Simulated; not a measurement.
# TiN₄H₈: single points with varied inputs, part 2 of 2

Gaussian basis; the settings change from run to run. The steps go on from the part before.

### 6 BCCD(T)/def2-SVP

This run has correlated electrons set to all, 4 DIIS vectors, high accuracy.

in.yaml reads:

```yaml
crystal:
  periodic: [false, false, false]
  atoms:
    - {symbol: N, position_ang: [-1.432443, 1.191610, 0.313555]}
    - {symbol: Ti, position_ang: [0.001584, -0.003896, 0.000483]}
    - {symbol: N, position_ang: [-0.289807, -1.625011, 0.934162]}
    - {symbol: N, position_ang: [0.107167, -0.331133, -1.861136]}
    - {symbol: N, position_ang: [1.621304, 0.755790, 0.618682]}
    - {symbol: H, position_ang: [-1.645158, 1.967700, -0.298066]}
    - {symbol: H, position_ang: [-2.142089, 1.107402, 1.026128]}
    - {symbol: H, position_ang: [-0.079717, -1.738803, 1.916300]}
    - {symbol: H, position_ang: [-0.571685, -2.508445, 0.535965]}
    - {symbol: H, position_ang: [0.940965, -0.315733, -2.429429]}
    - {symbol: H, position_ang: [-0.708184, -0.458189, -2.444911]}
    - {symbol: H, position_ang: [2.445544, 0.206195, 0.819444]}
    - {symbol: H, position_ang: [1.772920, 1.717610, 0.883824]}
basis:
  gaussian: {orbitals: def2-SVP}
hamiltonian: {xc: {name: HF}}
correlation: {method: bccd_t, electrons: all, diis_vectors: 4}
accuracy: high
```

The run is started by

```sh
$ dft run in.yaml --threads 2 --pin off --events-out ev --progress --plain --max-ram 22528MiB --backend cuda --devices 0, --max-vram 18GiB
```

Log, shortened:

```text
Functional definition: HF
  name "HF"
  cite "Fock, Z. Phys. 61, 126 (1930) doi:10.1007/BF01340294"
  parent pbe
[...]
3145 factors; integrals over basis functions are off by at most 1.0e-8 eV
[...]
mean field -29134.38306825 eV, -1070.6688297640 hartree, gradient 1.9e-8 eV, S^2 0.000000; 0 other end points of the search recorded, 0 dependent functions left out
reference -29134.38306825 eV, -1070.6688297640 hartree; 29, 29 occupied and 98, 98 virtual orbitals, 3145 factors
second order -28.00881015 eV of doubles, -0.00000000 eV of singles
cycle   1  -27.40414972 eV  change    6.0e-1 eV  update   2.1e-1
[...]
cycle  26  -28.74141947 eV  change    5.9e-9 eV  update   4.9e-9
perturbative correction -1.36874052 eV, -0.0503002864 hartree
Total energy: -29164.49322824 eV, -1071.7753577344 hartree
```

It took 4.5 s on 1 × H100 (card shared with other runs) with 2 threads of AMD EPYC 7R13, shared host; peak host memory 0.9 GiB.

### 7 PBE/def2-SVP

in.yaml, as its differences from that of step 6:

```diff
@@ -18,4 +18,2 @@
   gaussian: {orbitals: def2-SVP}
-hamiltonian: {xc: {name: HF}}
-correlation: {method: bccd_t, electrons: all, diis_vectors: 4}
-accuracy: high
+hamiltonian: {xc: {name: PBE}}
```

The run is started by

```sh
$ dft run in.yaml --threads 2 --pin off --events-out ev --progress --plain --max-ram 22528MiB --backend cpu
```

Log:

```text
Functional definition: PBE
  name "PBE"
  cite "Perdew, Burke & Ernzerhof, Phys. Rev. Lett. 77, 3865 (1996) doi:10.1103/PhysRevLett.77.3865"
  parent pbe
  parameter kappa = 0.804
  parameter beta = 0.06672455060314922
  exchange = pbe_x(kappa = kappa, mu = beta*pi^2/3)
  correlation = pbe_c(beta = beta)
1532 factors; their error is unknown
mean field evaluation 1: about -29155.7101 eV, gradient 1.3e2 eV
mean field evaluation 2: about -28725.7409 eV, gradient 4.2e2 eV
mean field evaluation 4: about -29150.4353 eV, gradient 1.5e2 eV
mean field evaluation 8: about -29188.3644 eV, gradient 3.7e0 eV
mean field evaluation 16: about -29188.3376 eV, gradient 1.1e-3 eV
mean field -29188.33756884 eV, -1072.6516210890 hartree, gradient 2.8e-5 eV, S^2 0.000000; 0 other end points of the search recorded, 0 dependent functions left out
reference -29188.33762827 eV, -1072.6516232732 hartree; 29, 29 occupied and 98, 98 virtual orbitals, 1532 factors
Total energy: -29188.33762827 eV, -1072.6516232732 hartree
```

Run time: 3 s. Hardware: 2 threads of AMD EPYC 7R13, shared host.

### 8 wB97X/def2-SVPD

Set apart from the defaults: coordinates scaled by 1.12.

in.yaml reads:

```yaml
crystal:
  periodic: [false, false, false]
  atoms:
    - {symbol: N, position_ang: [-1.604336, 1.334604, 0.351181]}
    - {symbol: Ti, position_ang: [0.001774, -0.004363, 0.000541]}
    - {symbol: N, position_ang: [-0.324583, -1.820012, 1.046261]}
    - {symbol: N, position_ang: [0.120027, -0.370868, -2.084473]}
    - {symbol: N, position_ang: [1.815860, 0.846485, 0.692924]}
    - {symbol: H, position_ang: [-1.842577, 2.203824, -0.333834]}
    - {symbol: H, position_ang: [-2.399140, 1.240290, 1.149263]}
    - {symbol: H, position_ang: [-0.089283, -1.947460, 2.146256]}
    - {symbol: H, position_ang: [-0.640288, -2.809458, 0.600281]}
    - {symbol: H, position_ang: [1.053881, -0.353621, -2.720960]}
    - {symbol: H, position_ang: [-0.793166, -0.513172, -2.738301]}
    - {symbol: H, position_ang: [2.739009, 0.230938, 0.917778]}
    - {symbol: H, position_ang: [1.985670, 1.923723, 0.989883]}
basis:
  gaussian: {orbitals: def2-SVPD}
hamiltonian: {xc: {name: wB97X}}
output: {forces: true}
```

Launched as before.

Log, shortened:

```text
Functional definition: wB97X
  name "wB97X"
  cite "Chai & Head-Gordon, J. Chem. Phys. 128, 084106 (2008) doi:10.1063/1.2834918"
  cite "Becke, J. Chem. Phys. 107, 8554 (1997) doi:10.1063/1.475007"
[...]
  # The coefficients of nought are those of the uniform gas.
[...]
      + exact_x_lr(omega)
[...]
      + integral(e_c_pw_opposite_spin*poly(b97_u_opposite, 1, cos1, cos2, cos3, cos4))
1774 factors; integrals over basis functions are off by at most 1.3e-3 eV
574 factors; integrals over basis functions are off by at most 3.6e-6 eV
[...]
mean field -29196.47774449 eV, -1072.9507670265 hartree, gradient 2.1e-5 eV, S^2 0.000000; 0 other end points of the search recorded, 0 dependent functions left out
[...]
reference -29196.47768130 eV, -1072.9507647045 hartree; 29, 29 occupied and 149, 149 virtual orbitals, 1774 factors
Total energy: -29196.47768130 eV, -1072.9507647045 hartree
[...]
Atom 3 at     0.120027    -0.370868    -2.084473 Å, force    -0.135727     0.164245    -0.618602 eV/Å
Atom 4 at     1.815860     0.846485     0.692924 Å, force     0.466820     0.048649     0.456184 eV/Å
Atom 5 at    -1.842577     2.203824    -0.333834 Å, force     0.748262    -2.928762     2.309160 eV/Å
Atom 6 at    -2.399140     1.240290     1.149263 Å, force     2.662419     0.321907    -2.724770 eV/Å
Atom 7 at    -0.089283    -1.947460     2.146256 Å, force    -0.774693     0.378474    -3.704814 eV/Å
Atom 8 at    -0.640288    -2.809458     0.600281 Å, force     1.095874     3.331124     1.523847 eV/Å
Atom 9 at     1.053881    -0.353621    -2.720960 Å, force    -3.174429    -0.037615     2.131111 eV/Å
Atom 10 at    -0.793166    -0.513172    -2.738301 Å, force     3.092707     0.503000     2.157401 eV/Å
Atom 11 at     2.739009     0.230938     0.917778 Å, force    -3.089799     2.100408    -0.714782 eV/Å
Atom 12 at     1.985670     1.923723     0.989883 Å, force    -0.561233    -3.654554    -0.974244 eV/Å
Dipole moment:     0.000455    -0.002268    -0.001235 e Å
```

Run time: 19 s. Hardware: 2 threads of AMD EPYC 7R13, shared host; peak memory 0.79 GiB.

Largest force 3.824 eV/Å, dipole 0.01 D.

### 9 B2GP-PLYP/ANO-RCC-VTZP

This run has finite nuclei, the search for lower states set to full.

in.yaml reads:

```yaml
crystal:
  periodic: [false, false, false]
  atoms:
    - {symbol: N, position_ang: [-1.432443, 1.191610, 0.313555]}
    - {symbol: Ti, position_ang: [0.001584, -0.003896, 0.000483]}
    - {symbol: N, position_ang: [-0.289807, -1.625011, 0.934162]}
    - {symbol: N, position_ang: [0.107167, -0.331133, -1.861136]}
    - {symbol: N, position_ang: [1.621304, 0.755790, 0.618682]}
    - {symbol: H, position_ang: [-1.645158, 1.967700, -0.298066]}
    - {symbol: H, position_ang: [-2.142089, 1.107402, 1.026128]}
    - {symbol: H, position_ang: [-0.079717, -1.738803, 1.916300]}
    - {symbol: H, position_ang: [-0.571685, -2.508445, 0.535965]}
    - {symbol: H, position_ang: [0.940965, -0.315733, -2.429429]}
    - {symbol: H, position_ang: [-0.708184, -0.458189, -2.444911]}
    - {symbol: H, position_ang: [2.445544, 0.206195, 0.819444]}
    - {symbol: H, position_ang: [1.772920, 1.717610, 0.883824]}
basis:
  gaussian: {orbitals: ANO-RCC-VTZP, nuclear_model: gaussian}
hamiltonian: {xc: {name: B2GP-PLYP}}
scf: {lower_state_search: full}
output: {forces: true}
```

The run is started by

```sh
$ dft run in.yaml --threads 2 --pin off --events-out ev --progress --plain --max-ram 22528MiB --backend cuda --devices 0, --max-vram 18GiB
```

Log, shortened:

```text
Functional definition: B2GP-PLYP
  name "B2GP-PLYP"
  cite "Karton, Tarnopolsky, Lamère, Schatz & Martin, J. Phys. Chem. A 112, 12868 (2008) doi:10.1021/jp801805p"
  cite "Becke, Phys. Rev. A 38, 3098 (1988) doi:10.1103/PhysRevA.38.3098"
  cite "Lee, Yang & Parr, Phys. Rev. B 37, 785 (1988) doi:10.1103/PhysRevB.37.785"
[...]
1784 factors; integrals over basis functions are off by at most 9.2e-4 eV
[...]
mean field -29307.14356177 eV, -1077.0176607997 hartree, gradient 9.3e-6 eV, S^2 0.000000; 3 other end points of the search recorded, 0 dependent functions left out
9 core orbitals not correlated: weight in the atoms' cores, before any rotation towards them, 1.000 or more for the frozen orbitals, at most 0.000 for the correlated occupied ones
reference -29307.14371678 eV, -1077.0176664961 hartree; 20, 20 occupied and 262, 262 virtual orbitals, 1784 factors
[...]
Atom 3 at     0.107167    -0.331133    -1.861136 Å, force     0.012793    -0.018191    -0.216502 eV/Å
Atom 4 at     1.621304     0.755790     0.618682 Å, force     0.179504     0.086072     0.090486 eV/Å
Atom 5 at    -1.645158     1.967700    -0.298066 Å, force    -0.003571    -0.041599     0.057496 eV/Å
Atom 6 at    -2.142089     1.107402     1.026128 Å, force     0.037993     0.032009    -0.056478 eV/Å
Atom 7 at    -0.079717    -1.738803     1.916300 Å, force    -0.026097    -0.016453    -0.064248 eV/Å
Atom 8 at    -0.571685    -2.508445     0.535965 Å, force     0.016968     0.049187     0.053784 eV/Å
Atom 9 at     0.940965    -0.315733    -2.429429 Å, force    -0.072658    -0.011501     0.015635 eV/Å
Atom 10 at    -0.708184    -0.458189    -2.444911 Å, force     0.068514     0.002392     0.017674 eV/Å
Atom 11 at     2.445544     0.206195     0.819444 Å, force    -0.039712     0.057794    -0.008975 eV/Å
Atom 12 at     1.772920     1.717610     0.883824 Å, force     0.018592    -0.071541    -0.015427 eV/Å
Dipole moment:     0.000512    -0.002294    -0.001305 e Å
```

Wall time 14 s (1 × H100 (card shared with other runs) with 2 threads of AMD EPYC 7R13, shared host); peak host memory 2.1 GiB.

Largest force 0.219 eV/Å, dipole 0.01 D.

### 10 wB97X-V/ANO-RCC-VTZP

Options: a grid of angular degree 47.

in.yaml, as its differences from that of step 9:

```diff
@@ -17,5 +17,3 @@
 basis:
-  gaussian: {orbitals: ANO-RCC-VTZP, nuclear_model: gaussian}
-hamiltonian: {xc: {name: B2GP-PLYP}}
-scf: {lower_state_search: full}
-output: {forces: true}
+  gaussian: {orbitals: ANO-RCC-VTZP, final_grid: {core_spheres: 20, valence_spheres: 16, degree: 47}}
+hamiltonian: {xc: {name: wB97X-V}}
```

Launched as before.

Log, shortened:

```text
Functional definition: wB97X-V
  name "wB97X-V"
  cite "Mardirossian & Head-Gordon, Phys. Chem. Chem. Phys. 16, 9904 (2014) doi:10.1039/C3CP54374A"
  cite "Becke, J. Chem. Phys. 107, 8554 (1997) doi:10.1063/1.475007"
  cite "Vydrov & Van Voorhis, J. Chem. Phys. 133, 244103 (2010) doi:10.1063/1.3521275"
[...]
      + integral(e_c_pw_opposite_spin*poly(b97_u_opposite, cos0, cos1)) + vv10(b, c)
1997 factors; their error is unknown
481 factors; integrals over basis functions are off by at most 6.6e-6 eV
[...]
mean field -29329.29463811 eV, -1077.8316978406 hartree, gradient 4.1e-5 eV, S^2 0.000000; 0 other end points of the search recorded, 0 dependent functions left out
reference -29329.29463486 eV, -1077.8316977210 hartree; 29, 29 occupied and 262, 262 virtual orbitals, 1997 factors
Total energy: -29329.29463486 eV, -1077.8316977210 hartree
Relativity: scalar
```

It took 9 s on 1 × H100 (card shared with other runs) with 2 threads of AMD EPYC 7R13, shared host; peak host memory 1.1 GiB.

### 11 All runs side by side

| level | charge | multiplicity | geometry | functions | energy (eV) | time |
| --- | --- | --- | --- | --- | --- | --- |
| BLYP/def2-TZVP | 0 | 1 | shaken | 217 | -29210.574 | 3.7 s |
| PBE-QIDH/cc-pVTZ-DK | -1 | 2 | relaxed | 300 | -29316.450 | 36 s |
| LC-wPBE/def2-SVPD | 0 | 1 | shaken | 178 | -29188.986 | 5.5 s |
| B2PLYP/6-31G | 0 | 1 | relaxed | 81 | -29191.428 | 7 s |
| BCCD(T)/def2-SVP | 0 | 1 | relaxed | 127 | -29164.493 | 4.5 s |
| PBE/def2-SVP | 0 | 1 | relaxed | 127 | -29188.338 | 3 s |
| wB97X/def2-SVPD | 0 | 1 | scaled | 178 | -29196.478 | 19 s |
| B2GP-PLYP/ANO-RCC-VTZP | 0 | 1 | relaxed | 291 | -29322.889 | 14 s |
| wB97X-V/ANO-RCC-VTZP | 0 | 1 | relaxed | 291 | -29329.295 | 9 s |

### 12 Results

What follows sums up all 2 parts.

```
                                         quantity                      value
                                             runs                          9
                                         quickest          PBE/def2-SVP, 3 s
                                          slowest  PBE-QIDH/cc-pVTZ-DK, 36 s
spread of total energies, same state and geometry                   164.8 eV
                  dipole, same state and geometry             0.01 to 0.02 D
```

Run time spans a factor of 12, from PBE/def2-SVP to PBE-QIDH/cc-pVTZ-DK. The jobs differ in tasks and options as well as level. The totals spread over 165 eV; they can't be compared across methods or bases. Some of these runs are scalar-relativistic and others not, which shifts the totals of all-electron atoms past neon by eV; core potentials, where a basis has them, take the core out of the total altogether. At the PBE0-D4/def2-TZVP geometry and in the same state, runs without warnings or point charges leave forces up to 0.36 eV/Å (B2PLYP/6-31G), against 11.7 eV/Å where the atoms were moved.
